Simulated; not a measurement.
**BiRuO4: from a guess to a relaxed structure**

The task: take a trial cell of BiRuO4 to zero force and stress.

Method: DFT PBE, scalar-relativistic, plane waves, PAW.

2 further runs of the same task are left out: 1 that didn't finish, 1 set aside as unsound or not needed.

## Step 1: Starting point

It takes space group F-43m (No. 216, cubic). The conventional cell has a = 6.623 Å, b = 6.623 Å, c = 6.623 Å, α = 90.00°, β = 90.00°, γ = 90.00°. Bi (site symmetry -43m) has 12 O at 2.74 Å and 4 Ru at 2.87 Å as nearest neighbours. Ru (site symmetry -43m) is surrounded by 12 O at 2.75 Å and 4 Bi at 2.87 Å. Around O (site symmetry 3m) lie 6 O at 2.34 to 2.35 Å and 3 Bi at 2.74 Å and 3 Ru at 2.75 Å.

As a file:

```
CELL_PARAMETERS angstrom
0.00000 3.31138 3.31138
3.31138 0.00000 3.31138
3.31138 3.31138 0.00000
ATOMIC_POSITIONS crystal
Bi 0.75000 0.75000 0.75000
Ru 0.00000 0.00000 0.00000
O 0.37534 0.37534 0.87397
O 0.87397 0.37534 0.37534
O 0.37534 0.87397 0.37534
O 0.37534 0.37534 0.37534
```

Recipe of the guess: species swapped into a database cell of TbInCu4 (F-43m, No. 216), with Ru on the Tb sites, Bi on the In sites and O on the Cu sites. Its size is a rough estimate.

## Step 2: Probe: one point on a coarse mesh

Contents of input.yaml:

```yaml
crystal:
  lattice:
    - [0.0, 3.31137949, 3.31137949]
    - [3.31137949, 0.0, 3.31137949]
    - [3.31137949, 3.31137949, 0.0]
  atoms:
    - { symbol: Bi, position: [0.75, 0.75, 0.75] }
    - { symbol: Ru, position: [0.0, 0.0, 0.0], spin: 1.0 }
    - { symbol: O, position: [0.37534295, 0.37534295, 0.87397116] }
    - { symbol: O, position: [0.87397116, 0.37534295, 0.37534295] }
    - { symbol: O, position: [0.37534295, 0.87397116, 0.37534295] }
    - { symbol: O, position: [0.37534295, 0.37534295, 0.37534295] }
basis:
  ecutwfc: 420
kpoints:
  mp_grid: { grid: [4, 4, 4] }
hamiltonian:
  xc: pbe
scf:
  occupations: { method: gaussian, width: 0.1 }
  lower_state_search: "off"
output:
  forces: true
  stress: true
  eigenvalues: true
  populations: true
magnetization:
  spin_polarized: true
```

Launch:

```sh
$ dft run input.yaml --threads 1 --pin off --max-ram 2560MiB --backend cpu --events-out ev --progress --plain --runs-dir out
```

What it wrote, cut to the lines that bear on the results:

```text
Warning: RAYON_NUM_THREADS=1 ignored (pool sized by the plan → 1); use --threads N
[...]
Pseudopotentials: kind: paw
Pseudopotential: Bi, paw, valence charge 15, recommended cutoff 420 eV (normal), Bi.paw
Pseudopotential: Ru, paw, valence charge 16, recommended cutoff 420 eV (normal), Ru.paw
Pseudopotential: O, paw, valence charge 6, recommended cutoff 420 eV (normal), O.paw
Functional definition: PBE
[...]
Crystal: 6 atoms, lattice volume = 72.620 Å³
Basis set: ecut = 420 eV, 1411 PW (Γ), exchange–correlation on 64×64×64 points (8 copies of the dense FFT grid, shifted against one another)
Bands: 34, of which v1, the nominal top of the filled ones, is band 28 counted from 1 (27 counted from 0)
Symmetry: 24 space group operations
Space group: F-43m (ITA 216), of the structure as read, at distance tolerance 4.2e-5 Å
Magnetic group: BNS 216.74 (UNI 1576), of the structure as read, at distance tolerance 4.2e-5 Å
k-points: 8 of 64 (time reversal used)
[...]
Starting moments: Σ|m| = 1 μB on 1 of 6 sites
[...]
SCF iter   1: F=—  HF=-20532.938177 eV  |F-HF|=—  |Δ(HF+E_count)|=         —  Δρ=1.25e-1 (↑8.80e-2 ↓1.25e-1)  dr2=5.38e1  dr2_m=3.70e-1  M=0.514 μB ∫|m|=0.558 μB  β_m=0.30  ethr=3.10e-3  ⟨swp⟩=5.8  Hψ=1969  notcnv=0
[...]
spin=Collinear: Kerker preconditioning applied to the charge; magnetization (m = ρ↑ − ρ↓) channel mixes plain (no charge-response kernel on spin).
[...]
SCF converged after 26 iterations
Magnetization: 6.9996 μB (30.9998 up, 24.0002 down)
Absolute magnetization: 7.3294 μB (∫|ρ↑−ρ↓|, with the PAW one-centre terms)
Spin contamination: 0.0687 ħ² per cell (⟨S²⟩ above its minimum at these occupations)
Per-site moments (μB) at R_I (Å): [(-0.06548195666053448, 1.1322996093682423), (2.273976360372321, 1.1328645772580432), (1.1668755262777584, 0.96321835620849), (1.1668755262777584, 0.96321835620849), (1.1668755262777581, 0.96321835620849), (1.1668755262777588, 0.96321835620849)]
Free energy (F): -20528.816723 eV
[...]
E sigma→0 (E₀):  -20528.801933 eV
Entropy (-TS):   -0.029580 eV (-4.930 meV/atom)
Fermi energy:    11.652380 eV
[...]
--- Forces (eV/Å), atoms counted from 1 ---
  atom   1  Bi     0.00000000    -0.00000000     0.00000000
  atom   2  Ru    -0.00000000     0.00000000     0.00000000
  atom   3  O      0.06728585     0.06728585    -0.06728585
  atom   4  O     -0.06728585     0.06728585     0.06728585
  atom   5  O      0.06728585    -0.06728585     0.06728585
  atom   6  O     -0.06728585    -0.06728585    -0.06728585
[...]
--- Stress (GPa, compression-positive) ---
        1.796436      -0.000000       0.000000
       -0.000000       1.796436      -0.000000
        0.000000      -0.000000       1.796436
  P = ⅓ Tr σ = 1.7964 GPa (17.964 kbar)
--- Band table (eV; the first three rows and the last of 16) ---
[...]
--- Löwdin populations: 6 sites ---
  site symbol       q [e]    m [muB]
     0     Bi     13.8264    -0.2182
     1     Ru     15.3603     2.3728
     2      O      6.4015     1.2180
     3      O      6.4015     1.2180
     4      O      6.4015     1.2180
     5      O      6.4015     1.2180
  spilling = 0.003774 (of n_electrons = 55.000000)
```

It took 6.4 s on 1 thread of Intel Xeon Platinum 8488C (Sapphire Rapids), shared host; peak memory 0.4 GiB.

Site by site:

| atom | moment in the atom's sphere (μB) | Löwdin electrons |
| --- | --- | --- |
| Bi1 | -0.07 | 13.83 |
| Ru2 | 2.27 | 15.36 |
| O3 | 1.17 | 6.40 |
| O4 | 1.17 | 6.40 |
| O5 | 1.17 | 6.40 |
| O6 | 1.17 | 6.40 |

The Löwdin counts miss 0.21 of the 55 electrons, which the atomic orbitals do not span, so they are no charges.

Read-out: pressure 1.8 GPa, largest force 0.12 eV/Å, gap on this mesh none (metal). The relaxation goes to the converged mesh at once.

## Step 3: Final relaxation

Contents of input.yaml:

```yaml
crystal:
  lattice:
    - [0.0, 3.31137949, 3.31137949]
    - [3.31137949, 0.0, 3.31137949]
    - [3.31137949, 3.31137949, 0.0]
  atoms:
    - { symbol: Bi, position: [0.75, 0.75, 0.75] }
    - { symbol: Ru, position: [0.0, 0.0, 0.0], spin: 2.5 }
    - { symbol: O, position: [0.37534295, 0.37534295, 0.87397116], spin: 1.28 }
    - { symbol: O, position: [0.87397116, 0.37534295, 0.37534295], spin: 1.28 }
    - { symbol: O, position: [0.37534295, 0.87397116, 0.37534295], spin: 1.28 }
    - { symbol: O, position: [0.37534295, 0.37534295, 0.37534295], spin: 1.28 }
basis:
  ecutwfc: 420
kpoints:
  mp_grid: { grid: [10, 10, 10] }
hamiltonian:
  xc: pbe
scf:
  occupations: { method: gaussian, width: 0.1 }
output:
  forces: true
  stress: true
  eigenvalues: true
  populations: true
magnetization:
  spin_polarized: true
relax:
  adjacent_minimum: "off"
  f_tol: 0.01
  max_steps: 80
  cell: { stress_tol: 0.05 }
```

Launch:

```sh
$ dft run input.yaml --threads 1 --pin off --max-ram 2560MiB --backend cpu --events-out ev --progress --plain --runs-dir out
```

What it wrote:

```text
Warning: RAYON_NUM_THREADS=1 ignored (pool sized by the plan → 1); use --threads N
Engine: dft, x86_64-unknown-linux-gnu
[... 5 set-up lines as earlier in the session ...]
  parameter kappa = 0.804
  parameter beta = 0.06672455060314922
  exchange = pbe_x(kappa = kappa, mu = beta*pi^2/3)
  correlation = pbe_c(beta = beta)
Crystal: 6 atoms, lattice volume = 72.620 Å³
Basis set: ecut = 420 eV, 1411 PW (Γ), exchange–correlation on 64×64×64 points (8 copies of the dense FFT grid, shifted against one another)
Bands: 38, of which v1, the nominal top of the filled ones, is band 28 counted from 1 (27 counted from 0)
[... 2 set-up lines as earlier in the session ...]
Magnetic group: BNS 216.74 (UNI 1576), of the structure as read, at distance tolerance 4.2e-5 Å
k-points: 47 of 1000 (time reversal used)
Non-local potential: Bi, projectors of the file, l = 0: 2, l = 1: 2, l = 2: 2, l = 3: 2
Non-local potential: Ru, projectors of the file, l = 0: 3, l = 1: 2, l = 2: 2, l = 3: 1
Non-local potential: O, projectors of the file, l = 0: 2, l = 1: 2, l = 2: 1
PAW form: soft (Blöchl's): semilocal exchange-correlation on the pseudo side does not see the compensation charge
PAW one-centre angular grid: Bi, 590 points (default); XC on 64 Gauss nodes
PAW one-centre angular grid: Ru, 590 points (default); XC on 64 Gauss nodes
PAW one-centre angular grid: O, 110 points (default); XC on 64 Gauss nodes
Initial density: superposition of atomic densities (chi_scale 0.1, normalization cell, long waves kept (reshape's long-wave potential 0.03 eV rms))
Starting moments: Σ|m| = 7.62 μB on 5 of 6 sites
Initial wavefunctions: pseudopotential atomic-orbital guess
Functional: x = pbe(κ = 0.804, μ = 0.2195149727645171), c = pbe(β = 0.06672455060314922)
SCF iter   1: F=—  HF=-20530.262649 eV  |F-HF|=—  |Δ(HF+E_count)|=         —  Δρ=5.77e-2 (↑4.63e-2 ↓5.77e-2)  dr2=1.07e1  dr2_m=1.98e-1  M=6.086 μB ∫|m|=6.394 μB  β_m=0.30  ethr=3.10e-3  ⟨swp⟩=8.7  Hψ=14923  notcnv=0
Mixer restart at iter 1: flushing history
preconditioner: auto → Kerker (q_TF=auto, 2.605 Å⁻¹)  [metal: Δε(μ)=0.006 eV  Ē_g=14.896 eV  σ=0.100 eV  W_gap=0.03  n_scr=14 (ndim 8)  ℏωp=29.9 eV  f_vac=0.000  D(μ)=7.54/eV (n_scr^D=112)]
spin=Collinear: Kerker preconditioning applied to the charge; magnetization (m = ρ↑ − ρ↓) channel mixes plain (no charge-response kernel on spin).
SCF iter   2: F=—  HF=-20528.840960 eV  |F-HF|=—  |Δ(HF+E_count)|=    1.42e0  Δρ=3.54e-2 (↑2.27e-2 ↓3.54e-2)  dr2=3.72e0  dr2_m=1.53e-1  M=6.293 μB ∫|m|=6.584 μB  β_m=0.48  ethr=3.10e-3  ⟨swp⟩=2.5  Hψ=6256  notcnv=0  defer=279
SCF iter   3: F=—  HF=-20528.187063 eV  |F-HF|=—  |Δ(HF+E_count)|=   6.54e-1  Δρ=1.93e-2 (↑1.93e-2 ↓1.13e-2)  dr2=2.47e-1  dr2_m=9.25e-2  M=6.783 μB ∫|m|=7.004 μB  β_m=0.74  ethr=3.10e-3  ⟨swp⟩=2.6  Hψ=6312  notcnv=0  defer=292
SCF iter   4: F=—  HF=-20528.825999 eV  |F-HF|=—  |Δ(HF+E_count)|=         —  Δρ=1.09e-2 (↑4.53e-3 ↓1.09e-2)  dr2=1.16e-1  dr2_m=3.29e-2  M=7.000 μB ∫|m|=7.291 μB  β_m=0.74  ethr=4.49e-4  ⟨swp⟩=2.0  Hψ=6947  notcnv=0  defer=298
Mixer restart at iter 4: flushing history
SCF iter   5: F=—  HF=-20528.855026 eV  |F-HF|=—  |Δ(HF+E_count)|=   2.90e-2  Δρ=4.34e-3 (↑3.16e-3 ↓4.34e-3)  dr2=3.08e-2  dr2_m=5.88e-3  M=7.000 μB ∫|m|=7.308 μB  β_m=0.87  ethr=2.11e-4  ⟨swp⟩=2.4  Hψ=5644  notcnv=0  defer=302
SCF iter   6: F=—  HF=-20528.845592 eV  |F-HF|=—  |Δ(HF+E_count)|=   9.43e-3  Δρ=1.60e-3 (↑8.59e-4 ↓1.60e-3)  dr2=1.84e-3  dr2_m=5.36e-4  M=7.000 μB ∫|m|=7.321 μB  β_m=0.93  ethr=5.59e-5  ⟨swp⟩=1.5  Hψ=4123  notcnv=0  defer=302
SCF iter   7: F=—  HF=-20528.848817 eV  |F-HF|=—  |Δ(HF+E_count)|=   3.22e-3  Δρ=8.60e-4 (↑2.40e-4 ↓8.60e-4)  dr2=6.93e-4  dr2_m=1.25e-4  M=7.000 μB ∫|m|=7.323 μB  β_m=0.97  ethr=3.34e-6  ⟨swp⟩=2.0  Hψ=5748  notcnv=0  defer=302
SCF iter   8: F=—  HF=-20528.849264 eV  |F-HF|=—  |Δ(HF+E_count)|=   4.47e-4  Δρ=1.37e-4 (↑8.49e-5 ↓1.37e-4)  dr2=3.30e-5  dr2_m=2.56e-6  M=7.000 μB ∫|m|=7.324 μB  β_m=0.98  ethr=1.26e-6  ⟨swp⟩=2.0  Hψ=5641  notcnv=0  defer=302
SCF iter   9: F=—  HF=-20528.849266 eV  |F-HF|=—  |Δ(HF+E_count)|=   2.55e-6  Δρ=2.60e-5 (↑2.58e-5 ↓2.60e-5)  dr2=1.55e-6  dr2_m=5.75e-8  M=7.000 μB ∫|m|=7.324 μB  β_m=0.99  ethr=6.00e-8  ⟨swp⟩=2.0  Hψ=6050  notcnv=0  defer=302
SCF iter  10: F=—  HF=-20528.849266 eV  |F-HF|=—  |Δ(HF+E_count)|=   3.39e-7  Δρ=1.06e-5 (↑7.40e-6 ↓1.06e-5)  dr2=2.58e-7  dr2_m=1.02e-8  M=7.000 μB ∫|m|=7.324 μB  β_m=1.00  ethr=2.81e-9  ⟨swp⟩=2.0  Hψ=5452  notcnv=0  defer=302
SCF iter  11: F=—  HF=-20528.849267 eV  |F-HF|=—  |Δ(HF+E_count)|=   5.47e-8  Δρ=2.32e-6 (↑2.01e-6 ↓2.32e-6)  dr2=1.28e-8  dr2_m=1.54e-10  M=7.000 μB ∫|m|=7.324 μB  β_m=1.00  ethr=4.70e-10  ⟨swp⟩=2.5  Hψ=5143  notcnv=0  defer=302
SCF iter  12: F=-20528.849267 eV  HF=-20528.849267 eV  |F-HF|=9.72e-9  |Δ(HF+E_count)|=   7.20e-9  Δρ=2.33e-6 (↑7.11e-7 ↓2.33e-6)  dr2=1.10e-8  dr2_m=6.15e-10  M=7.000 μB ∫|m|=7.324 μB  ethr=2.33e-11  ⟨swp⟩=7.7  Hψ=13805  notcnv=0
SCF 1 converged in 12 iterations: F = -20528.849267 eV  dr2 = 1.10e-8
relax step   1: F+E_penalty+E_count = -20528.84926652 eV  Δ(F+E_penalty+E_count) = +0.000e0 eV  max|allowed force component| = 7.112e-2 eV/Å  Δτ_max = 0.0000 Å  P = +1.645 GPa  Ω = 72.620 Å³  (12 SCF iters, dr2 threshold 1.00e-7 eV, accepted)
[... from here on, the SCF cycles and remarks between the steps are left out ...]
relax step   2: F+E_penalty+E_count = -20528.84571948 eV  Δ(F+E_penalty+E_count) = +3.547e-3 eV  max|allowed force component| = 9.615e-3 eV/Å  Δτ_max = 0.0079 Å  P = -1.299 GPa  Ω = 74.213 Å³  energy of the carried Pulay correction = -7.137e-3 eV  (8 SCF iters, dr2 threshold 6.00e-7 eV, accepted)
relax step   3: F+E_penalty+E_count = -20528.85163635 eV  Δ(F+E_penalty+E_count) = -5.917e-3 eV  max|allowed force component| = 1.616e-2 eV/Å  Δτ_max = 0.0006 Å  P = -0.121 GPa  Ω = 73.543 Å³  energy of the carried Pulay correction = -4.156e-3 eV  (7 SCF iters, dr2 threshold 6.00e-7 eV, accepted)
relax step   4: F+E_penalty+E_count = -20528.85212083 eV  Δ(F+E_penalty+E_count) = -4.845e-4 eV  max|allowed force component| = 1.012e-3 eV/Å  Δτ_max = 0.0024 Å  P = -0.003 GPa  Ω = 73.473 Å³  energy of the carried Pulay correction = -3.839e-3 eV  (6 SCF iters, dr2 threshold 3.64e-8 eV, accepted)
relax step   5: F+E_penalty+E_count = -20528.85628873 eV  Δ(F+E_penalty+E_count) = -4.168e-3 eV  max|allowed force component| = 1.051e-3 eV/Å  Δτ_max = 0.0000 Å  P = +0.090 GPa  Ω = 73.473 Å³  stress off target by 9.03e-2 GPa  SCF on the basis re-selected at this cell (its energy is not comparable with the rows above)  (10 SCF iters)
relax step   6: F+E_penalty+E_count = -20528.85608356 eV  Δ(F+E_penalty+E_count) = +2.052e-4 eV  max|allowed force component| = 3.510e-5 eV/Å  Δτ_max = 0.0001 Å  P = +0.004 GPa  Ω = 73.522 Å³  energy of the carried Pulay correction = -2.201e-4 eV  (5 SCF iters, dr2 threshold 2.04e-8 eV, accepted)
relax step   7: F+E_penalty+E_count = -20528.85649263 eV  Δ(F+E_penalty+E_count) = -4.091e-4 eV  max|allowed force component| = 4.112e-5 eV/Å  Δτ_max = 0.0000 Å  P = +0.007 GPa  Ω = 73.522 Å³  stress off target by 7.26e-3 GPa  SCF on the basis re-selected at this cell (its energy is not comparable with the rows above)  (9 SCF iters)
basis re-selected at this cell: Δ(F+E_penalty+E_count) = -4.091e-4 eV, ΔP = +0.003 GPa vs the last step (what re-selecting the basis moved, of the pressure what is left beyond the Pulay correction that the steps carried, after the strain that the cell walked since its last selection, with what the two solves' SCF thresholds leave and, on support functions, any second-order correction that the steps lacked; it is no measure of the basis error at this ecutwfc). This SCF's stress stands 7.26e-3 GPa from its target on what of the cell is left free (relax.cell.stress_tol is 5.00e-2 GPa) and its largest allowed force component is 4.11e-5 eV/Å (relax.f_tol is 1.00e-2 eV/Å): within both
SCF converged after 9 iterations
Magnetization: 7.0000 μB (31.0000 up, 24.0000 down)
Absolute magnetization: 7.3446 μB (∫|ρ↑−ρ↓|, with the PAW one-centre terms)
Spin contamination: 0.0701 ħ² per cell (⟨S²⟩ above its minimum at these occupations)
Per-site moments (μB) at R_I (Å): [(-0.06991831674217126, 1.1376746400577447), (2.284223678415587, 1.1368271542655017), (1.1670762750941237, 0.9658735998905843), (1.167076275094124, 0.9658735998905843), (1.1670762750941237, 0.9658735998905843), (1.1670762750941237, 0.9658735998905843)]
Free energy (F): -20528.856493 eV
Harris-Foulkes:  -20528.856493 eV  (|F-HF|=3.64e-12)
Internal energy: -20528.842108 eV  (E = F + TS)
E sigma→0 (E₀):  -20528.849300 eV
Entropy (-TS):   -0.014385 eV (-2.398 meV/atom)
Fermi energy:    11.477318 eV
--- Per-component energies (eV) ---
  E_band       = -222.515220
  E_kinetic    = 1492.795794
  E_local      = -3800.261766  (includes V_loc(G=0)·N_el)
  E_nonlocal   = 1109.714840
  E_hartree    = 1186.750421
  E_xc         = -627.838422
  E_vxc        = -747.549482  (∫ρ·V_xc dr)
  E_paw        = -14755.083223  (= ΣΔE_a)
  E_vpaw       = -650.723794  (= ΣTr[D̂ρ^β])
  E_aug_tail   = 0.008315  (compensation charges beyond the density's cutoff)
  E_ewald      = -5134.928067
  E_smearing   = -0.014385  (= −TS)
  E_closure    = 0.000000  (closes the sum)
  Σ components = -20528.856493   (vs F -20528.856493, Δ=0.00e0)
--- Forces (eV/Å), atoms counted from 1 ---
  atom   1  Bi     0.00000000    -0.00000000     0.00000000
  atom   2  Ru    -0.00000000     0.00000000    -0.00000000
  atom   3  O      0.00004112     0.00004112    -0.00004112
  atom   4  O     -0.00004112     0.00004112     0.00004112
  atom   5  O      0.00004112    -0.00004112     0.00004112
  atom   6  O     -0.00004112    -0.00004112    -0.00004112
  max |Σ_I F_I| component: 2.12e-16 eV/Å
--- Stress (GPa, compression-positive) ---
        0.007261       0.000000       0.000000
        0.000000       0.007261      -0.000000
        0.000000      -0.000000       0.007261
  P = ⅓ Tr σ = 0.0073 GPa (0.073 kbar)
--- Band table (eV; the first three rows and the last of 94) ---
  k-point 0 ↑: bands = ["-61.6693", "-31.7398", "-31.7398", "-31.7398", "-11.4620", "-11.4620", "-11.4620", "-11.4302", "-11.4302", "-8.4356", "-5.6914", "-5.6914", "-5.6914", "1.6898", "5.1178", "5.6013", "5.6013", "5.6013", "6.6160", "6.6160", "9.6848", "9.6848", "9.6848", "10.3280", "10.3280", "10.3280", "10.7887", "10.7887", "11.1536", "11.1536", "11.1536", "14.2950", "14.2950", "14.2950", "16.2790", "21.9425", "21.9425", "21.9425"]
[... 3 lines left out ...]
--- Relaxed structure (5 steps of the walk, 5 accepted, 2 SCFs on fresh bases) ---
  F+E_penalty+E_count = -20528.85649263 eV   max|allowed force component| = 4.112e-5 eV/Å   (the final SCF, on the basis selected at the relaxed cell)
  cell:  # Å, volume = 73.5216 Å³
    - [-3.972625501244407e-34, 3.325025798222819, 3.325025798222819]
    - [3.325025798222819, -1.7474635615973222e-34, 3.325025798222819]
    - [3.325025798222819, 3.325025798222819, -2.4390021858856728e-33]
  atoms:
    - { symbol: Bi, position: [0.75, 0.75, 0.75] }
    - { symbol: Ru, position: [-9.788426854690555e-20, -2.96723788244289e-20, 1.1698318407889204e-19] }
    - { symbol: O, position: [0.37448766884058743, 0.37448766884058743, 0.8765369934782377] }
    - { symbol: O, position: [0.8765369934782377, 0.37448766884058743, 0.3744876688405875] }
    - { symbol: O, position: [0.37448766884058743, 0.8765369934782377, 0.3744876688405875] }
    - { symbol: O, position: [0.37448766884058743, 0.37448766884058743, 0.37448766884058743] }
--- Löwdin populations: 6 sites ---
  site symbol       q [e]    m [muB]
     0     Bi     13.8317    -0.2241
     1     Ru     15.3568     2.3809
     2      O      6.4012     1.2178
     3      O      6.4012     1.2178
     4      O      6.4012     1.2178
     5      O      6.4012     1.2178
  spilling = 0.003756 (of n_electrons = 55.000000)
```

Run time: 2.1 min. Hardware: 1 thread of Intel Xeon Platinum 8488C (Sapphire Rapids), shared host; peak memory 0.55 GiB.

The steps of the relaxation:

| step | energy from step 1 (eV/cell) | largest force component (eV/Å) | pressure (GPa) | volume (Å³) |
| --- | --- | --- | --- | --- |
| 1 | 0.0000 | 0.0711 | 1.65 | 72.62 |
| 2 | 0.0035 | 0.0096 | -1.30 | 74.21 |
| 3 | -0.0024 | 0.0162 | -0.12 | 73.54 |
| 4 | -0.0029 | 0.0010 | 0.00 | 73.47 |
| 5 | -0.0070 | 0.0011 | 0.09 | 73.47 |
| 6 | -0.0068 | 0.0000 | 0.00 | 73.52 |
| 7 | -0.0072 | 0.0000 | 0.01 | 73.52 |

Step 1 is the start. Steps 5, 7 each repeat the geometry before them on a plane-wave basis chosen anew, so the energy can jump there without any move. The walk judges its steps with a correction for the finite basis (Pulay term) that this column leaves out, so accepted steps can climb here and lower ones be refused.

Lengths and angles in the start's conventional setting:

|  | before | after | change |
| --- | --- | --- | --- |
| a (Å) | 6.623 | 6.650 | +0.4 % |
| b (Å) | 6.623 | 6.650 | +0.4 % |
| c (Å) | 6.623 | 6.650 | +0.4 % |
| volume (Å³/atom) | 12.10 | 12.25 | +1.2 % |
| shortest distance (Å) | 2.335 | 2.342 | +0.3 % |
| space group (0.01 Å) | F-43m | F-43m | same |

Forces and stress were held to the start's 24 operations: a distortion of lower symmetry was not tested.

By site:

| atom | moment in the atom's sphere (μB) | Löwdin electrons |
| --- | --- | --- |
| Bi1 | -0.07 | 13.83 |
| Ru2 | 2.28 | 15.36 |
| O3 | 1.17 | 6.40 |
| O4 | 1.17 | 6.40 |
| O5 | 1.17 | 6.40 |
| O6 | 1.17 | 6.40 |

The Löwdin counts miss 0.21 of the 55 electrons, which the atomic orbitals do not span, so they are no charges.

(Continued in part 2 of 2.)
